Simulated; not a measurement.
Debugging a comparison of enthalpies under pressure of two structures of Li (unnamed code through its Python package).

`transition_li.py`
```python
"""Enthalpies of two structures of Li under pressure."""

import csv

import dft as az
import numpy as np

PHASES = {
    "P6_3/mmc": (
        [(3.111, 0.0, 0.0), (-1.5555, 2.694205, 0.0), (0.0, 0.0, 5.093)],
        [
            ("Li", (1 / 3, 2 / 3, 0.25)),
            ("Li", (2 / 3, 1 / 3, 0.75)),
        ],
    ),
    "Fm-3m": (
        [(0.0, 2.202, 2.202), (2.202, 0.0, 2.202), (2.202, 2.202, 0.0)],
        [
            ("Li", (0.0, 0.0, 0.0)),
        ],
    ),
}


def build(vectors, sites):
    crystal = az.Crystal(lattice=az.Lattice.of(vectors))
    for symbol, position in sites:
        crystal = crystal.atom(symbol, position)
    return crystal


def run_phase(name, crystal, pressure=0.0):
    calc = (
        crystal.calculation()
        .functional(az.Functional.PBESOL)
        .basis(550)
        .kpoints(spacing=0.14)
        .occupations("cold", width=0.1)
        .relax()
        .elastic("clamped_ion")
    )
    calc = calc.relax(force_tolerance=0.01, max_steps=30, cell=True, pressure=pressure)
    return calc.run()


def volume_per_atom(outcome):
    return abs(np.linalg.det(outcome.lattice.cell_ang)) / len(outcome.lattice.sites)


def main() -> None:
    phases = {name: build(*cell) for name, cell in PHASES.items()}

    # enthalpy per atom at each pressure
    pressures = [0, 20, 40, 60]
    enthalpy, volume = {name: [] for name in phases}, {name: [] for name in phases}
    for p in pressures:
        for name, crystal in phases.items():
            o = run_phase(name, crystal, pressure=p)
            volume[name].append(volume_per_atom(o))
            enthalpy[name].append(o.report["energy_sigma0_ev"] / len(o.lattice.sites) + p * volume[name][-1] / 160.21766)
    gap = np.array(enthalpy["Fm-3m"]) - np.array(enthalpy["P6_3/mmc"])
    rows = [(p, va, vb, 1000 * d) for p, va, vb, d in zip(pressures, volume["P6_3/mmc"], volume["Fm-3m"], gap)]
    with open("transition.csv", "w", newline="") as handle:
        writer = csv.writer(handle)
        writer.writerow(["P (GPa)", "V P6_3/mmc (A^3/atom)", "V Fm-3m (A^3/atom)", "H(Fm-3m) - H(P6_3/mmc) (meV/atom)"])
        writer.writerows([round(v, 4) if isinstance(v, float) else v for v in row] for row in rows)
    print(open("transition.csv").read())
    crossings = [p0 - g0 * (p1 - p0) / (g1 - g0) for p0, p1, g0, g1 in zip(pressures, pressures[1:], gap, gap[1:]) if g0 * g1 < 0]
    print("crossing near", [round(float(p), 1) for p in crossings], "GPa") if crossings else print("no crossing in this range")


if __name__ == "__main__":
    main()
```

```console
$ python transition_li.py
Traceback (most recent call last):
  File "transition_li.py", line 73, in <module>
    main()
    ~~~~^^
  File "transition_li.py", line 58, in main
    o = run_phase(name, crystal, pressure=p)
  File "transition_li.py", line 40, in run_phase
    .elastic("clamped_ion")
     ~~~~~~~^^^^^^^^^^^^^^^
  ...
dft.errors.InputError: .elastic: this is already a relax run, and a run has one kind. Branch from the calculation before .relax(…) to get a elastic run with the same settings
$ echo $?
1
```
(Library frames cut from the traceback.)

What is wrong, and how is it mended?

The fault: two kinds of run are asked of one calculation. Mended:

`transition_li.py`
```python
"""Enthalpies of two structures of Li under pressure."""

import csv

import dft as az
import numpy as np

PHASES = {
    "P6_3/mmc": (
        [(3.111, 0.0, 0.0), (-1.5555, 2.694205, 0.0), (0.0, 0.0, 5.093)],
        [
            ("Li", (1 / 3, 2 / 3, 0.25)),
            ("Li", (2 / 3, 1 / 3, 0.75)),
        ],
    ),
    "Fm-3m": (
        [(0.0, 2.202, 2.202), (2.202, 0.0, 2.202), (2.202, 2.202, 0.0)],
        [
            ("Li", (0.0, 0.0, 0.0)),
        ],
    ),
}


def build(vectors, sites):
    crystal = az.Crystal(lattice=az.Lattice.of(vectors))
    for symbol, position in sites:
        crystal = crystal.atom(symbol, position)
    return crystal


def run_phase(name, crystal, pressure=0.0):
    calc = (
        crystal.calculation()
        .functional(az.Functional.PBESOL)
        .basis(550)
        .kpoints(spacing=0.14)
        .occupations("cold", width=0.1)
    )
    calc = calc.relax(force_tolerance=0.01, max_steps=30, cell=True, pressure=pressure)
    return calc.run()


def volume_per_atom(outcome):
    return abs(np.linalg.det(outcome.lattice.cell_ang)) / len(outcome.lattice.sites)


def main() -> None:
    phases = {name: build(*cell) for name, cell in PHASES.items()}

    # enthalpy per atom at each pressure
    pressures = [0, 20, 40, 60]
    enthalpy, volume = {name: [] for name in phases}, {name: [] for name in phases}
    for p in pressures:
        for name, crystal in phases.items():
            o = run_phase(name, crystal, pressure=p)
            volume[name].append(volume_per_atom(o))
            enthalpy[name].append(o.report["energy_sigma0_ev"] / len(o.lattice.sites) + p * volume[name][-1] / 160.21766)
    gap = np.array(enthalpy["Fm-3m"]) - np.array(enthalpy["P6_3/mmc"])
    rows = [(p, va, vb, 1000 * d) for p, va, vb, d in zip(pressures, volume["P6_3/mmc"], volume["Fm-3m"], gap)]
    with open("transition.csv", "w", newline="") as handle:
        writer = csv.writer(handle)
        writer.writerow(["P (GPa)", "V P6_3/mmc (A^3/atom)", "V Fm-3m (A^3/atom)", "H(Fm-3m) - H(P6_3/mmc) (meV/atom)"])
        writer.writerows([round(v, 4) if isinstance(v, float) else v for v in row] for row in rows)
    print(open("transition.csv").read())
    crossings = [p0 - g0 * (p1 - p0) / (g1 - g0) for p0, p1, g0, g1 in zip(pressures, pressures[1:], gap, gap[1:]) if g0 * g1 < 0]
    print("crossing near", [round(float(p), 1) for p in crossings], "GPa") if crossings else print("no crossing in this range")


if __name__ == "__main__":
    main()
```

With that change:

```console
$ python transition_li.py
P (GPa),V P6_3/mmc (A^3/atom),V Fm-3m (A^3/atom),H(Fm-3m) - H(P6_3/mmc) (meV/atom)
0,20.1786,20.1042,-3.5764
20,11.4441,11.4387,-5.33
40,9.1936,9.1902,-6.0276
60,7.976,7.9772,-5.6954

no crossing in this range
```

At a fixed pressure a relaxation lowers the enthalpy F + PV, while F alone can rise. These metals are very soft, so angles and axial ratios aren't settled by this mesh and stress tolerance. The cells come from databases of deposited and of computed structures, and not all need be stable phases. Only these two structures are compared, at zero temperature and with their symmetry kept; either may be hypothetical, and another phase may be lower than both. Differences under 10 to 15 meV an atom lie within the error of mesh and functional. Wall time of the script: 2.1 min on 1 thread of Arm Neoverse V2, on a shared host, peak memory 0.47 GiB.
